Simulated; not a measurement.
# Ta: biaxial against axial strain, part 2 of 3

The task, for Ta: strain the cell in the xy plane and along z independently.

DFT PBEsol, scalar-relativistic, plane waves, PAW. Earlier steps stand in the parts before.

**14. p = -0.040, q = -0.080**

Input file input.yaml:

```yaml
crystal:
  lattice:
    - [0.0, 2.0256, 1.9412]
    - [2.0256, 0.0, 1.9412]
    - [2.0256, 2.0256, 0.0]
  atoms:
    - { symbol: Ta, position: [0.0, 0.0, 0.0] }
basis:
  ecutwfc: 420
kpoints:
  mp_grid: { grid: [20, 20, 20] }
hamiltonian:
  xc: pbesol
scf:
  occupations: { method: gaussian, width: 0.15 }
output:
  forces: true
  stress: true
  eigenvalues: true
```

Run with:

```bash
$ dft run input.yaml --threads 1 --pin off --max-ram 2560MiB --backend cpu --events-out ev --progress --plain --runs-dir out
```

Standard output, cut to the lines that bear on the results:

```text
Warning: RAYON_NUM_THREADS=1 ignored (pool sized by the plan → 1); use --threads N
[...]
Pseudopotentials: kind: paw
Pseudopotential: Ta, paw, valence charge 13, recommended cutoff 420 eV (normal), Ta.paw
Functional definition: PBEsol
[...]
Crystal: 1 atoms, lattice volume = 15.930 Å³
Basis set: ecut = 420 eV, 323 PW (Γ), exchange–correlation on 40×40×40 points (8 copies of the dense FFT grid, shifted against one another)
[...]
Fermi energy:    21.641698 eV
[...]
--- Forces (eV/Å), atoms counted from 1 ---
  atom   1  Ta    -0.00000000     0.00000000    -0.00000000
[...]
--- Stress (GPa, compression-positive) ---
       38.404390       0.000000       0.000000
        0.000000      38.404390      -0.000000
        0.000000      -0.000000      24.995830
  P = ⅓ Tr σ = 33.9349 GPa (339.349 kbar)
--- Band table (eV; the first three rows and the last of 641) ---
  k-point 0: bands = ["-45.5386", "-11.2891", "-11.2860", "-11.2860", "12.8597", "21.7808", "21.7808", "22.4069", "25.2243", "26.1415", "34.2172"]
[...]
```

Wall time 6.1 s (1 thread of Arm Neoverse V1, shared host); peak memory 0.38 GiB.

**15. p = -0.040, q = 0.000**

input.yaml, as its differences from that of step 14:

```diff
@@ -2,4 +2,4 @@
   lattice:
-    - [0.0, 2.0256, 1.9412]
-    - [2.0256, 0.0, 1.9412]
+    - [0.0, 2.0256, 2.11]
+    - [2.0256, 0.0, 2.11]
     - [2.0256, 2.0256, 0.0]
```

Run with:

```bash
$ dft run input.yaml --threads 1 --pin off --max-ram 2560MiB --backend cpu --events-out ev --progress --plain --runs-dir out
```

Standard output, cut to the lines that bear on the results:

```text
Warning: RAYON_NUM_THREADS=1 ignored (pool sized by the plan → 1); use --threads N
[...]
[... 3 set-up lines as earlier in the session ...]
[...]
Crystal: 1 atoms, lattice volume = 17.315 Å³
Basis set: ecut = 420 eV, 331 PW (Γ), exchange–correlation on 40×40×40 points (8 copies of the dense FFT grid, shifted against one another)
[...]
Fermi energy:    19.704331 eV
[...]
--- Forces (eV/Å), atoms counted from 1 ---
  atom   1  Ta    -0.00000000    -0.00000000     0.00000000
[...]
--- Stress (GPa, compression-positive) ---
        8.391294       0.000000       0.000000
        0.000000       8.391294       0.000000
        0.000000       0.000000      15.506709
  P = ⅓ Tr σ = 10.7631 GPa (107.631 kbar)
--- Band table (eV; the first three rows and the last of 641) ---
  k-point 0: bands = ["-47.6248", "-13.5264", "-13.5166", "-13.5166", "11.2583", "19.7402", "20.3214", "20.3214", "23.0055", "23.8719", "32.1084"]
[...]
```

Run time: 8.9 s. Hardware: 1 thread of Arm Neoverse V1, shared host; peak memory 0.39 GiB.

**16. p = -0.040, q = 0.080**

input.yaml, as its differences from that of step 15:

```diff
@@ -2,4 +2,4 @@
   lattice:
-    - [0.0, 2.0256, 2.11]
-    - [2.0256, 0.0, 2.11]
+    - [0.0, 2.0256, 2.2788]
+    - [2.0256, 0.0, 2.2788]
     - [2.0256, 2.0256, 0.0]
```

Run with:

```bash
$ dft run input.yaml --threads 1 --pin off --max-ram 2560MiB --backend cpu --events-out ev --progress --plain --runs-dir out
```

Standard output, cut to the lines that bear on the results:

```text
[...]
SCF converged after 6 iterations
Free energy (F): -9806.284622 eV
[...]
E sigma→0 (E₀):  -9806.277111 eV
Entropy (-TS):   -0.015023 eV (-15.023 meV/atom)
Fermi energy:    17.986421 eV
[...]
--- Forces (eV/Å), atoms counted from 1 ---
  atom   1  Ta    -0.00000000     0.00000000    -0.00000000
[...]
--- Stress (GPa, compression-positive) ---
       -9.424113       0.000000       0.000000
        0.000000      -9.424113       0.000000
        0.000000      -0.000000      -1.189291
  P = ⅓ Tr σ = -6.6792 GPa (-66.792 kbar)
--- Band table (eV; the first three rows and the last of 641) ---
  k-point 0: bands = ["-49.4484", "-15.4833", "-15.4143", "-15.4143", "9.9274", "17.5344", "19.1315", "19.1315", "20.2167", "22.5914", "30.4441"]
[...]
```

Wall time 7 s (1 thread of Arm Neoverse V1, shared host); peak memory 0.4 GiB.

**17. Point p = 0.000, q = -0.040**

input.yaml, as its differences from that of step 16:

```diff
@@ -2,5 +2,5 @@
   lattice:
-    - [0.0, 2.0256, 2.2788]
-    - [2.0256, 0.0, 2.2788]
-    - [2.0256, 2.0256, 0.0]
+    - [0.0, 2.11, 2.0256]
+    - [2.11, 0.0, 2.0256]
+    - [2.11, 2.11, 0.0]
   atoms:
```

Run with:

```bash
$ dft run input.yaml --threads 1 --pin off --max-ram 2560MiB --backend cpu --events-out ev --progress --plain --runs-dir out
```

Standard output, cut to the lines that bear on the results:

```text
[...]
SCF converged after 6 iterations
Free energy (F): -9806.249824 eV
[...]
E sigma→0 (E₀):  -9806.242757 eV
Entropy (-TS):   -0.014133 eV (-14.133 meV/atom)
Fermi energy:    18.807896 eV
[...]
--- Forces (eV/Å), atoms counted from 1 ---
  atom   1  Ta     0.00000000     0.00000000     0.00000000
[...]
--- Stress (GPa, compression-positive) ---
        4.059768       0.000000       0.000000
        0.000000       4.059768       0.000000
        0.000000       0.000000      -3.299736
  P = ⅓ Tr σ = 1.6066 GPa (16.066 kbar)
--- Band table (eV; the first three rows and the last of 641) ---
  k-point 0: bands = ["-48.6111", "-14.5648", "-14.5611", "-14.5611", "10.5334", "19.0793", "19.0793", "19.6150", "22.0124", "22.7612", "31.1243"]
[...]
```

It took 6.9 s on 1 thread of Arm Neoverse V1, shared host; peak memory 0.39 GiB.

**18. At p = 0.000, q = 0.040**

input.yaml, as its differences from that of step 17:

```diff
@@ -2,4 +2,4 @@
   lattice:
-    - [0.0, 2.11, 2.0256]
-    - [2.11, 0.0, 2.0256]
+    - [0.0, 2.11, 2.1944]
+    - [2.11, 0.0, 2.1944]
     - [2.11, 2.11, 0.0]
```

Run with:

```bash
$ dft run input.yaml --threads 1 --pin off --max-ram 2560MiB --backend cpu --events-out ev --progress --plain --runs-dir out
```

Standard output, cut to the lines that bear on the results:

```text
[...]
SCF converged after 6 iterations
Free energy (F): -9806.191322 eV
[...]
E sigma→0 (E₀):  -9806.183548 eV
Entropy (-TS):   -0.015550 eV (-15.550 meV/atom)
Fermi energy:    17.149308 eV
[...]
--- Forces (eV/Å), atoms counted from 1 ---
  atom   1  Ta     0.00000000     0.00000000     0.00000000
[...]
--- Stress (GPa, compression-positive) ---
      -13.831787       0.000000       0.000000
        0.000000     -13.831787       0.000000
        0.000000      -0.000000     -10.383878
  P = ⅓ Tr σ = -12.6825 GPa (-126.825 kbar)
--- Band table (eV; the first three rows and the last of 641) ---
  k-point 0: bands = ["-50.4751", "-16.5171", "-16.5095", "-16.5095", "9.2146", "17.2942", "17.7894", "17.7894", "20.0774", "20.7825", "29.2758"]
[...]
```

It took 7.4 s on 1 thread of Arm Neoverse V1, shared host; peak memory 0.4 GiB.

**19. p = 0.040, q = -0.080**

input.yaml, as its differences from that of step 18:

```diff
@@ -2,5 +2,5 @@
   lattice:
-    - [0.0, 2.11, 2.1944]
-    - [2.11, 0.0, 2.1944]
-    - [2.11, 2.11, 0.0]
+    - [0.0, 2.1944, 1.9412]
+    - [2.1944, 0.0, 1.9412]
+    - [2.1944, 2.1944, 0.0]
   atoms:
```

Run with:

```bash
$ dft run input.yaml --threads 1 --pin off --max-ram 2560MiB --backend cpu --events-out ev --progress --plain --runs-dir out
```

Standard output, cut to the lines that bear on the results:

```text
[...]
SCF converged after 6 iterations
Free energy (F): -9806.314317 eV
[...]
E sigma→0 (E₀):  -9806.307173 eV
Entropy (-TS):   -0.014289 eV (-14.289 meV/atom)
Fermi energy:    17.935978 eV
[...]
--- Forces (eV/Å), atoms counted from 1 ---
  atom   1  Ta     0.00000000     0.00000000    -0.00000000
[...]
--- Stress (GPa, compression-positive) ---
       -2.468455       0.000000      -0.000000
        0.000000      -2.468455       0.000000
       -0.000000       0.000000     -16.520380
  P = ⅓ Tr σ = -7.1524 GPa (-71.524 kbar)
--- Band table (eV; the first three rows and the last of 641) ---
  k-point 0: bands = ["-49.4464", "-15.4462", "-15.4340", "-15.4340", "9.9282", "18.1398", "18.1398", "19.5887", "20.3852", "22.2818", "30.4830"]
[...]
```

Wall time 7 s (1 thread of Arm Neoverse V1, shared host); peak memory 0.39 GiB.

**20. At p = 0.040, q = 0.000**

input.yaml, as its differences from that of step 19:

```diff
@@ -2,4 +2,4 @@
   lattice:
-    - [0.0, 2.1944, 1.9412]
-    - [2.1944, 0.0, 1.9412]
+    - [0.0, 2.1944, 2.11]
+    - [2.1944, 0.0, 2.11]
     - [2.1944, 2.1944, 0.0]
```

Run with:

```bash
$ dft run input.yaml --threads 1 --pin off --max-ram 2560MiB --backend cpu --events-out ev --progress --plain --runs-dir out
```

Standard output, cut to the lines that bear on the results:

```text
[...]
SCF converged after 6 iterations
Free energy (F): -9806.116641 eV
[...]
E sigma→0 (E₀):  -9806.108731 eV
Entropy (-TS):   -0.015821 eV (-15.821 meV/atom)
Fermi energy:    16.383889 eV
[...]
--- Forces (eV/Å), atoms counted from 1 ---
  atom   1  Ta    -0.00000000     0.00000000    -0.00000000
[...]
--- Stress (GPa, compression-positive) ---
      -16.964770       0.000000       0.000000
        0.000000     -16.964770       0.000000
        0.000000       0.000000     -20.805086
  P = ⅓ Tr σ = -18.2449 GPa (-182.449 kbar)
--- Band table (eV; the first three rows and the last of 641) ---
  k-point 0: bands = ["-51.3533", "-17.4247", "-17.4220", "-17.4220", "8.6138", "16.7074", "16.7074", "17.1643", "19.2056", "19.8192", "28.4101"]
[...]
```

Run time: 7.5 s. Hardware: 1 thread of Arm Neoverse V1, shared host; peak memory 0.41 GiB.

**21. p = 0.040, q = 0.080**

input.yaml, as its differences from that of step 20:

```diff
@@ -2,4 +2,4 @@
   lattice:
-    - [0.0, 2.1944, 2.11]
-    - [2.1944, 0.0, 2.11]
+    - [0.0, 2.1944, 2.2788]
+    - [2.1944, 0.0, 2.2788]
     - [2.1944, 2.1944, 0.0]
@@ -19 +19,5 @@
   eigenvalues: true
+  write_density: true
+  write_potential: true
+  elf: true
+  volumetric_format: npy
```

Run with:

```bash
$ dft run input.yaml --threads 1 --pin off --max-ram 2560MiB --backend cpu --events-out ev --progress --plain --runs-dir out
```

Standard output:

```text
Warning: RAYON_NUM_THREADS=1 ignored (pool sized by the plan → 1); use --threads N
Engine: dft, aarch64-unknown-linux-gnu
[... 3 set-up lines as earlier in the session ...]
  exchange = pbesol_x
  correlation = pbesol_c
Crystal: 1 atoms, lattice volume = 21.947 Å³
Basis set: ecut = 420 eV, 427 PW (Γ), exchange–correlation on 48×48×48 points (8 copies of the dense FFT grid, shifted against one another)
Bands: 11, of which v1, the nominal top of the filled ones, is band 7 counted from 1 (6 counted from 0)
Symmetry: 16 space group operations
Space group: I4/mmm (ITA 139), of the structure as read, at distance tolerance 2.8e-5 Å
k-points: 641 of 8000
Non-local potential: Ta, projectors of the file, l = 0: 3, l = 1: 2, l = 2: 2, l = 3: 1
PAW form: soft (Blöchl's): semilocal exchange-correlation on the pseudo side does not see the compensation charge
PAW frozen core: Ta, regenerated for the run's functional, and the local potential with it (the file was generated under x = pbe(κ = 0.804, μ = 0.2195149727645171), c = pbe(β = 0.06672455060314922))
PAW one-centre angular grid: Ta, 590 points (default); XC on 64 Gauss nodes
Initial density: superposition of atomic densities (neutral atoms: chi_scale 0, normalization atom), corrected by the library's trained network
Initial wavefunctions: pseudopotential atomic-orbital guess
Functional: x = pbesol(κ = 0.804, μ = 0.12345679012345678), c = pbesol(β = 0.046)
SCF iter   1: F=—  HF=-9805.885132 eV  |F-HF|=—  |Δ(HF+E_count)|=         —  Δρ=3.17e-3  dr2=1.55e-3  ethr=1.77e-3  ⟨swp⟩=5.1  Hψ=38510  notcnv=0
preconditioner: auto → none  [metal: Δε(μ)=0.001 eV  Ē_g=6.667 eV  σ=0.150 eV  W_gap=0.00  n_scr=8 (ndim 8)  ℏωp=17.7 eV  f_vac=0.000  D(μ)=1.50/eV (n_scr^D=14)  sad-step TF]
SCF iter   2: F=—  HF=-9805.884834 eV  |F-HF|=—  |Δ(HF+E_count)|=   2.98e-4  Δρ=1.97e-3  dr2=5.92e-4  ethr=1.19e-5  ⟨swp⟩=2.6  Hψ=15235  notcnv=0
SCF iter   3: F=—  HF=-9805.884770 eV  |F-HF|=—  |Δ(HF+E_count)|=   6.34e-5  Δρ=3.84e-4  dr2=1.10e-5  ethr=4.56e-6  ⟨swp⟩=2.1  Hψ=8922  notcnv=0
SCF iter   4: F=—  HF=-9805.884765 eV  |F-HF|=—  |Δ(HF+E_count)|=   5.53e-6  Δρ=1.16e-4  dr2=9.34e-7  ethr=8.43e-8  ⟨swp⟩=2.1  Hψ=9375  notcnv=0
iter 5 did not close the SCF: its close was put off for the readings that it lacked (scf_convergence_deferred on its scf_iter line)
SCF iter   5: F=-9805.884764 eV  HF=-9805.884764 eV  |F-HF|=1.50e-8  |Δ(HF+E_count)|=   2.37e-7  Δρ=1.56e-5  dr2=2.33e-8  ethr=7.18e-9  ⟨swp⟩=2.5  Hψ=10516  notcnv=0
SCF iter   6: F=-9805.884764 eV  HF=-9805.884764 eV  |F-HF|=1.74e-9  |Δ(HF+E_count)|=   8.81e-9  Δρ=7.40e-6  dr2=4.28e-9  ethr=1.79e-10  ⟨swp⟩=5.6  Hψ=35848  notcnv=0
SCF 1 converged in 6 iterations: F = -9805.884764 eV  dr2 = 4.28e-9
SCF converged after 6 iterations
Free energy (F): -9805.884764 eV
Harris-Foulkes:  -9805.884764 eV  (|F-HF|=1.74e-9)
Internal energy: -9805.867851 eV  (E = F + TS)
E sigma→0 (E₀):  -9805.876308 eV
Entropy (-TS):   -0.016914 eV (-16.914 meV/atom)
Fermi energy:    14.951008 eV
--- Per-component energies (eV) ---
  E_band       = -157.671087
  E_kinetic    = 359.478601
  E_local      = -661.581687  (includes V_loc(G=0)·N_el)
  E_nonlocal   = 15.437713
  E_hartree    = 221.473041
  E_xc         = -214.332321
  E_vxc        = -200.334200  (∫ρ·V_xc dr)
  E_paw        = -8271.354711  (= ΣΔE_a)
  E_vpaw       = -113.617819  (= ΣTr[D̂ρ^β])
  E_aug_tail   = 0.000137  (compensation charges beyond the density's cutoff)
  E_ewald      = -1255.202270
  E_core_change = 0.213646  (= ΣΔE_core)
  E_smearing   = -0.016914  (= −TS)
  E_closure    = 0.000000  (closes the sum)
  Σ components = -9805.884764   (vs F -9805.884764, Δ=0.00e0)
--- Forces (eV/Å), atoms counted from 1 ---
  atom   1  Ta    -0.00000000     0.00000000    -0.00000000
  max |Σ_I F_I| component: 1.97e-31 eV/Å
--- Stress (GPa, compression-positive) ---
      -27.244590       0.000000       0.000000
        0.000000     -27.244590       0.000000
        0.000000       0.000000     -25.324960
  P = ⅓ Tr σ = -26.6047 GPa (-266.047 kbar)
--- Band table (eV; the first three rows and the last of 641) ---
  k-point 0: bands = ["-53.0077", "-19.1301", "-19.1254", "-19.1254", "7.5142", "15.1397", "15.5630", "15.5630", "17.5147", "18.0891", "26.7788"]
  k-point 1: bands = ["-53.0067", "-19.1424", "-19.1308", "-19.1270", "7.5982", "15.1433", "15.5277", "15.6033", "17.4864", "18.0470", "26.9500"]
  k-point 2: bands = ["-53.0037", "-19.1861", "-19.1381", "-19.1317", "7.8450", "15.0774", "15.5039", "15.7135", "17.4245", "17.9406", "27.4232"]
  k-point 640: bands = ["-52.9562", "-19.6777", "-19.3178", "-19.3178", "11.2868", "12.3412", "16.7554", "19.6869", "20.2078", "20.2078", "24.1718"]
```

Wall time 11 s (1 thread of Arm Neoverse V1, shared host); peak memory 0.42 GiB.

The maps below are laid out on this run's own conventional cell (a, b, c = 3.103, 3.103, 4.558 Å).

Density in a lattice plane of the grid's cell (edges 3.10 and 4.56 Å, at 0.000 of the third edge), which holds Ta.

Ten even steps from '0' (0.13 e/Å³) to '9' (4.53 e/Å³):
```
8996310000013699
9874200000002478
5532000000000235
1110000000000011
0000000000000000
0000000000000000
0000000000000000
0000000000000000
0000000000000000
0000000000000000
0000000000000000
0000000000000000
0000000000000000
0000000000000000
0000000000000000
1110000000000011
5532000000000235
9874200000002478
8996310000013699
6897310000013798
```
Columns run along the first of these edges and rows up along the second, over one cell in 16 and 20 even steps from the bottom left corner. Atoms in the plane (fractional): Ta at (0.00, 0.00).

ELF in the same plane.

Ten even steps from '0' (0.00) to '9' (0.74):
```
2489842454248984
8899633565336998
8875334676433578
4432246888642234
1112467898764211
2234578888875432
4455677777776554
6666666666666666
6665555555555566
6665554444455566
6665555555555566
6666666666666666
4455677777776554
2234578888875432
1112467898764211
4432246888642234
8875334676433578
8899633565336998
2489842454248984
0179842343248971
```
Columns run along the first of these edges and rows up along the second, over one cell in 16 and 20 even steps from the bottom left corner. Atoms in the plane (fractional): Ta at (0.00, 0.00).

Both are smooth fields of the valence electrons: close to the nuclei they are not physical.

Maxima of ELF outside the ion cores: 0.69 between the atoms, 1.9 Å from Ta.

**22. Point p = 0.080, q = -0.040**

Input file input.yaml:

```yaml
crystal:
  lattice:
    - [0.0, 2.2788, 2.0256]
    - [2.2788, 0.0, 2.0256]
    - [2.2788, 2.2788, 0.0]
  atoms:
    - { symbol: Ta, position: [0.0, 0.0, 0.0] }
basis:
  ecutwfc: 420
kpoints:
  mp_grid: { grid: [20, 20, 20] }
hamiltonian:
  xc: pbesol
scf:
  occupations: { method: gaussian, width: 0.15 }
output:
  forces: true
  stress: true
  eigenvalues: true
```

Run with:

```bash
$ dft run input.yaml --threads 1 --pin off --max-ram 2560MiB --backend cpu --events-out ev --progress --plain --runs-dir out
```

Standard output, cut to the lines that bear on the results:

```text
[...]
SCF converged after 6 iterations
Free energy (F): -9806.073201 eV
[...]
E sigma→0 (E₀):  -9806.064710 eV
Entropy (-TS):   -0.016983 eV (-16.983 meV/atom)
Fermi energy:    15.634001 eV
[...]
--- Forces (eV/Å), atoms counted from 1 ---
  atom   1  Ta    -0.00000000     0.00000000     0.00000000
[...]
--- Stress (GPa, compression-positive) ---
      -20.427421       0.000000       0.000000
        0.000000     -20.427421      -0.000000
        0.000000       0.000000     -29.652588
  P = ⅓ Tr σ = -23.5025 GPa (-235.025 kbar)
--- Band table (eV; the first three rows and the last of 641) ---
  k-point 0: bands = ["-52.0913", "-18.1945", "-18.1809", "-18.1809", "8.1082", "15.8773", "15.8773", "17.1173", "17.8261", "19.3960", "27.8341"]
[...]
```

It took 7.7 s on 1 thread of Arm Neoverse V1, shared host; peak memory 0.41 GiB.

**23. Point p = 0.080, q = 0.040**

input.yaml, as its differences from that of step 22:

```diff
@@ -2,4 +2,4 @@
   lattice:
-    - [0.0, 2.2788, 2.0256]
-    - [2.2788, 0.0, 2.0256]
+    - [0.0, 2.2788, 2.1944]
+    - [2.2788, 0.0, 2.1944]
     - [2.2788, 2.2788, 0.0]
```

Run with:

```bash
$ dft run input.yaml --threads 1 --pin off --max-ram 2560MiB --backend cpu --events-out ev --progress --plain --runs-dir out
```

Standard output, cut to the lines that bear on the results:

```text
[...]
SCF converged after 6 iterations
Free energy (F): -9805.736753 eV
[...]
E sigma→0 (E₀):  -9805.728031 eV
Entropy (-TS):   -0.017443 eV (-17.443 meV/atom)
Fermi energy:    14.287186 eV
[...]
--- Forces (eV/Å), atoms counted from 1 ---
  atom   1  Ta     0.00000000    -0.00000000     0.00000000
[...]
--- Stress (GPa, compression-positive) ---
      -28.976872      -0.000000       0.000000
       -0.000000     -28.976872       0.000000
        0.000000       0.000000     -31.147107
  P = ⅓ Tr σ = -29.7003 GPa (-297.003 kbar)
--- Band table (eV; the first three rows and the last of 641) ---
  k-point 0: bands = ["-53.7845", "-19.9243", "-19.9219", "-19.9219", "7.0105", "14.6183", "14.6183", "15.0081", "16.7483", "17.2518", "26.0126"]
[...]
```

It took 7.7 s on 1 thread of Arm Neoverse V1, shared host; peak memory 0.42 GiB.

**24. At p = -0.040, q = -0.040**

input.yaml, as its differences from that of step 23:

```diff
@@ -2,5 +2,5 @@
   lattice:
-    - [0.0, 2.2788, 2.1944]
-    - [2.2788, 0.0, 2.1944]
-    - [2.2788, 2.2788, 0.0]
+    - [0.0, 2.0256, 2.0256]
+    - [2.0256, 0.0, 2.0256]
+    - [2.0256, 2.0256, 0.0]
   atoms:
```

Run with:

```bash
$ dft run input.yaml --threads 1 --pin off --max-ram 2560MiB --backend cpu --events-out ev --progress --plain --runs-dir out
```

Standard output, cut to the lines that bear on the results:

```text
[...]
SCF converged after 6 iterations
Free energy (F): -9806.138555 eV
[...]
E sigma→0 (E₀):  -9806.132204 eV
Entropy (-TS):   -0.012701 eV (-12.701 meV/atom)
Fermi energy:    20.652274 eV
[...]
--- Forces (eV/Å), atoms counted from 1 ---
  atom   1  Ta     0.00000000     0.00000000     0.00000000
[...]
--- Stress (GPa, compression-positive) ---
       21.955884      -0.000000       0.000000
       -0.000000      21.955884      -0.000000
        0.000000      -0.000000      21.955884
  P = ⅓ Tr σ = 21.9559 GPa (219.559 kbar)
--- Band table (eV; the first three rows and the last of 256) ---
  k-point 0: bands = ["-46.6201", "-12.4497", "-12.4497", "-12.4497", "12.0207", "21.0082", "21.0082", "21.0082", "24.5375", "24.5375", "33.0987"]
[...]
```

Wall time 2.5 s (1 thread of Arm Neoverse V1, shared host); peak memory 0.31 GiB.

(Continued in part 3 of 3.)
